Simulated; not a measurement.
**ZrGe (triplet): correlated methods under varied settings**

Aim: run ZrGe (triplet) at one geometry under a spread of methods and options, and see what each costs and gives.

The runs use an electronic-structure code, Gaussian basis; the settings change from run to run.

18 further runs of the same task are left out: 7 for a known fault of the program, 3 that didn't finish, 8 set aside as unsound or not needed.

## Step 1: The geometry

The geometry is a PBE0/def2-TZVP stationary point (not a proven minimum) of the parent state, kept for this charge and spin. No spin-orbit coupling is included. Elements past krypton take def2 core potentials. The filled d shell of Ge may be among the frozen orbitals whatever the setting's name suggests; the logs give the count.

2 atoms, charge 0, spin multiplicity 3.

Atoms are counted from 1 here; the program's logs count them from 0.

Bond lengths: Zr1–Ge2 2.378 Å.

## Step 2: MP2 on UHF/def2-SVP

Input file in.yaml:

```yaml
crystal:
  periodic: [false, false, false]
  atoms:
    - {symbol: Zr, position_ang: [0.000000, 0.000000, 0.000000]}
    - {symbol: Ge, position_ang: [0.000000, 0.000000, 2.378252]}
basis:
  gaussian: {orbitals: def2-SVP}
magnetization: {spin_polarized: true, initial_magnetization: 2}
correlation: {method: mp2, electrons: outside_noble_gas}
scf: {lower_state_search: off}
```

Command:

```console
$ dft run in.yaml --threads 1 --pin off --events-out ev --progress --plain --max-ram 2393MiB
```

The program printed:

```text
Functional definition: HF
  name "HF"
  cite "Fock, Z. Phys. 61, 126 (1930) doi:10.1007/BF01340294"
  parent pbe
  exchange = exact_x
  correlation = 0
these checks for a lower state are left out or cut short: stability, starts, cluster_reference, orbital_swaps, neighbouring_geometries, increment
643 factors; integrals over basis functions are off by at most 4.9e-4 eV
mean field evaluation 1: about -57724.7200 eV, gradient 1.8e1 eV
mean field evaluation 2: about -57724.7526 eV, gradient 1.8e1 eV
mean field evaluation 4: about -57727.9950 eV, gradient 2.6e0 eV
mean field evaluation 8: about -57728.4725 eV, gradient 1.1e0 eV
mean field evaluation 16: about -57729.1276 eV, gradient 1.6e-2 eV
mean field -57729.12766642 eV, -2121.5063115327 hartree, gradient 5.1e-6 eV, S^2 3.404429; 0 other end points of the search recorded, 0 dependent functions left out
18 core orbitals not correlated: weight in the atoms' cores, before any rotation towards them, 0.997 or more for the frozen orbitals, at most 0.002 for the correlated occupied ones
reference -57729.12766642 eV, -2121.5063115327 hartree; 5, 3 occupied and 40, 42 virtual orbitals, 643 factors
second order -2.72059835 eV of doubles, -0.00000000 eV of singles
Total energy: -57731.84826477 eV, -2121.6062916782 hartree
Checks for a lower state left out: stability, starts, cluster_reference, orbital_swaps, neighbouring_geometries, increment
```

It took 0.75 s on 1 thread of Arm Neoverse V2, shared host.

From the report: ⟨S²⟩ of the determinant 3.404 (pure triplet: 2.00). The determinant is far from a pure spin state, so its energy mixes those of several spin states (harmless only where they are near-degenerate, as at dissociation).

## Step 3: MP2 on ROHF/def2-SVP

Input file in.yaml:

```yaml
crystal:
  periodic: [false, false, false]
  atoms:
    - {symbol: Zr, position_ang: [0.000000, 0.000000, 0.000000]}
    - {symbol: Ge, position_ang: [0.000000, 0.000000, 2.378252]}
basis:
  gaussian: {orbitals: def2-SVP}
magnetization: {spin_polarized: false, initial_magnetization: 2}
correlation: {method: mp2, electrons: outside_noble_gas}
scf: {lower_state_search: full}
output: {forces: true}
```

Same command.

The program printed, cut to the lines that bear on the results:

```text
Functional definition: HF
  name "HF"
  cite "Fock, Z. Phys. 61, 126 (1930) doi:10.1007/BF01340294"
  parent pbe
[...]
643 factors; integrals over basis functions are off by at most 4.9e-4 eV
[...]
mean field -57728.13737611 eV, -2121.4699190353 hartree, gradient 2.5e-6 eV, S^2 2.000000; 26 other end points of the search recorded, 0 dependent functions left out
[...]
unrestricted determinant -57729.12766641 eV, -2121.5063115325 hartree, S^2 3.4044
18 core orbitals not correlated: weight in the atoms' cores, before any rotation towards them, 0.998 or more for the frozen orbitals, at most 0.002 for the correlated occupied ones
reference -57728.13737611 eV, -2121.4699190353 hartree; 5, 3 occupied and 40, 42 virtual orbitals, 643 factors
second order -4.36087815 eV of doubles, -0.04188499 eV of singles
[...]
Total energy: -57732.54013925 eV, -2121.6317175961 hartree
Atom 0 at     0.000000     0.000000     0.000000 Å, force     0.000000     0.000000    -1.582219 eV/Å
Atom 1 at     0.000000     0.000000     2.378252 Å, force    -0.000000    -0.000000     1.582219 eV/Å
Dipole moment:     0.000000     0.000000    -0.594336 e Å
```

Wall time 13 s (1 thread of Arm Neoverse V2, shared host).

## Step 4: BCCD/def2-SVP

in.yaml: that of step 3 with these lines changed.

```diff
@@ -8,4 +8,4 @@
 magnetization: {spin_polarized: false, initial_magnetization: 2}
-correlation: {method: mp2, electrons: outside_noble_gas}
-scf: {lower_state_search: full}
+hamiltonian: {xc: {name: B3LYP}}
+correlation: {method: bccd, electrons: outside_noble_gas, diis_vectors: 1}
 output: {forces: true}
```

Launched as before.

The program printed, cut to the lines that bear on the results:

```text
Functional definition: B3LYP
  name "B3LYP"
  cite "Stephens, Devlin, Chabalowski & Frisch, J. Phys. Chem. 98, 11623 (1994) doi:10.1021/j100096a001"
  cite "Becke, Phys. Rev. A 38, 3098 (1988) doi:10.1103/PhysRevA.38.3098"
  cite "Lee, Yang & Parr, Phys. Rev. B 37, 785 (1988) doi:10.1103/PhysRevB.37.785"
  cite "Vosko, Wilk & Nusair, Can. J. Phys. 58, 1200 (1980) doi:10.1139/p80-159"
[...]
643 factors; integrals over basis functions are off by at most 4.9e-4 eV
[...]
mean field -57788.57499645 eV, -2123.6909606166 hartree, gradient 2.8e-6 eV, S^2 2.000000; 12 other end points of the search recorded, 0 dependent functions left out
[...]
unrestricted determinant -57729.12766641 eV, -2121.5063115325 hartree, S^2 3.4044
18 core orbitals not correlated: weight in the atoms' cores, before any rotation towards them, 0.998 or more for the frozen orbitals, at most 0.002 for the correlated occupied ones
reference -57727.56244135 eV, -2121.4487905722 hartree; 5, 3 occupied and 40, 42 virtual orbitals, 643 factors
second order -5.01629987 eV of doubles, -0.28490662 eV of singles
cycle   1  -4.63261460 eV  change    6.4e-1 eV  update   1.9e-1
[...]
cycle  65  -5.16398415 eV  change   -2.3e-8 eV  update   6.2e-8
WARN: the results are in doubt because among natural orbitals full CI differs from the method by -0.146 eV
[...]
Total energy: -57732.72642550 eV, -2121.6385634895 hartree
Atom 0 at     0.000000     0.000000     0.000000 Å, force     0.000000     0.000000    -1.937998 eV/Å
Atom 1 at     0.000000     0.000000     2.378252 Å, force    -0.000000    -0.000000     1.937998 eV/Å
Dipole moment:     0.000000     0.000000    -0.503668 e Å
In doubt: among natural orbitals full CI differs from the method by -0.146 eV
```

It took 51 s on 1 thread of Arm Neoverse V2, shared host; peak memory 0.29 GiB.

From the report: correlation -5.1640 eV; largest double amplitude 0.11. The program marks this result as in doubt; its last lines say why.

## Step 5: BCCD(T)/def2-SVP

in.yaml: that of step 4 with these lines changed.

```diff
@@ -8,4 +8,5 @@
 magnetization: {spin_polarized: false, initial_magnetization: 2}
-hamiltonian: {xc: {name: B3LYP}}
-correlation: {method: bccd, electrons: outside_noble_gas, diis_vectors: 1}
+hamiltonian: {xc: {name: PBE0}}
+correlation: {method: bccd_t, electrons: outside_noble_gas, diis_vectors: 4}
+accuracy: high
 output: {forces: true}
```

Launched as before.

The program printed, cut to the lines that bear on the results:

```text
Functional definition: PBE0
  name "PBE0"
  cite "Adamo & Barone, J. Chem. Phys. 110, 6158 (1999) doi:10.1063/1.478522"
  cite "Perdew, Burke & Ernzerhof, Phys. Rev. Lett. 77, 3865 (1996) doi:10.1103/PhysRevLett.77.3865"
  parent pbe
[...]
1136 factors; integrals over basis functions are off by at most 3.9e-9 eV
[...]
mean field -57779.35879898 eV, -2123.3522716064 hartree, gradient 4.4e-8 eV, S^2 2.000000; 8 other end points of the search recorded, 0 dependent functions left out
[...]
unrestricted determinant -57729.12770996 eV, -2121.5063131329 hartree, S^2 3.4045
18 core orbitals not correlated: weight in the atoms' cores, before any rotation towards them, 0.998 or more for the frozen orbitals, at most 0.002 for the correlated occupied ones
reference -57727.70617460 eV, -2121.4540726720 hartree; 5, 3 occupied and 40, 42 virtual orbitals, 1136 factors
second order -4.92303186 eV of doubles, -0.22088289 eV of singles
cycle   1  -4.53010035 eV  change    5.9e-1 eV  update   1.9e-1
[...]
cycle  71  -5.06451618 eV  change  -1.6e-10 eV  update  7.7e-10
perturbative correction -0.41856345 eV, -0.0153819232 hartree
[...]
Total energy: -57733.18925424 eV, -2121.6555721320 hartree
Atom 0 at     0.000000     0.000000     0.000000 Å, force    -0.000000    -0.000000    -2.201944 eV/Å
Atom 1 at     0.000000     0.000000     2.378252 Å, force     0.000000     0.000000     2.201944 eV/Å
Dipole moment:    -0.000000     0.000000    -0.521617 e Å
```

Run time: 67 s. Hardware: 1 thread of Arm Neoverse V2, shared host; peak memory 0.45 GiB.

From the report: correlation -5.4831 eV; largest double amplitude 0.11.

## Step 6: All runs side by side

 † marks a result that the program doubts.

```csv
level,correlated,functions,energy (eV),time
MP2 on UHF/def2-SVP,outside noble gas,63,-57731.8483,0.75 s
MP2 on ROHF/def2-SVP,outside noble gas,63,-57732.5401,13 s
BCCD/def2-SVP (on B3LYP orbitals) †,outside noble gas,63,-57732.7264,51 s
BCCD(T)/def2-SVP (on PBE0 orbitals),outside noble gas,63,-57733.1893,67 s
```

## Step 7: Outcome

| quantity | value |
| --- | --- |
| runs | 4 |
| quickest | MP2 on UHF/def2-SVP, 0.75 s |
| slowest | BCCD(T)/def2-SVP (on PBE0 orbitals), 67 s |

In words: Total energies in different bases, with other cores or another treatment of relativity can't be set against each other. BCCD(T)/def2-SVP (on PBE0 orbitals) took 89 times as long as MP2 on UHF/def2-SVP; the jobs differ in more than the method.
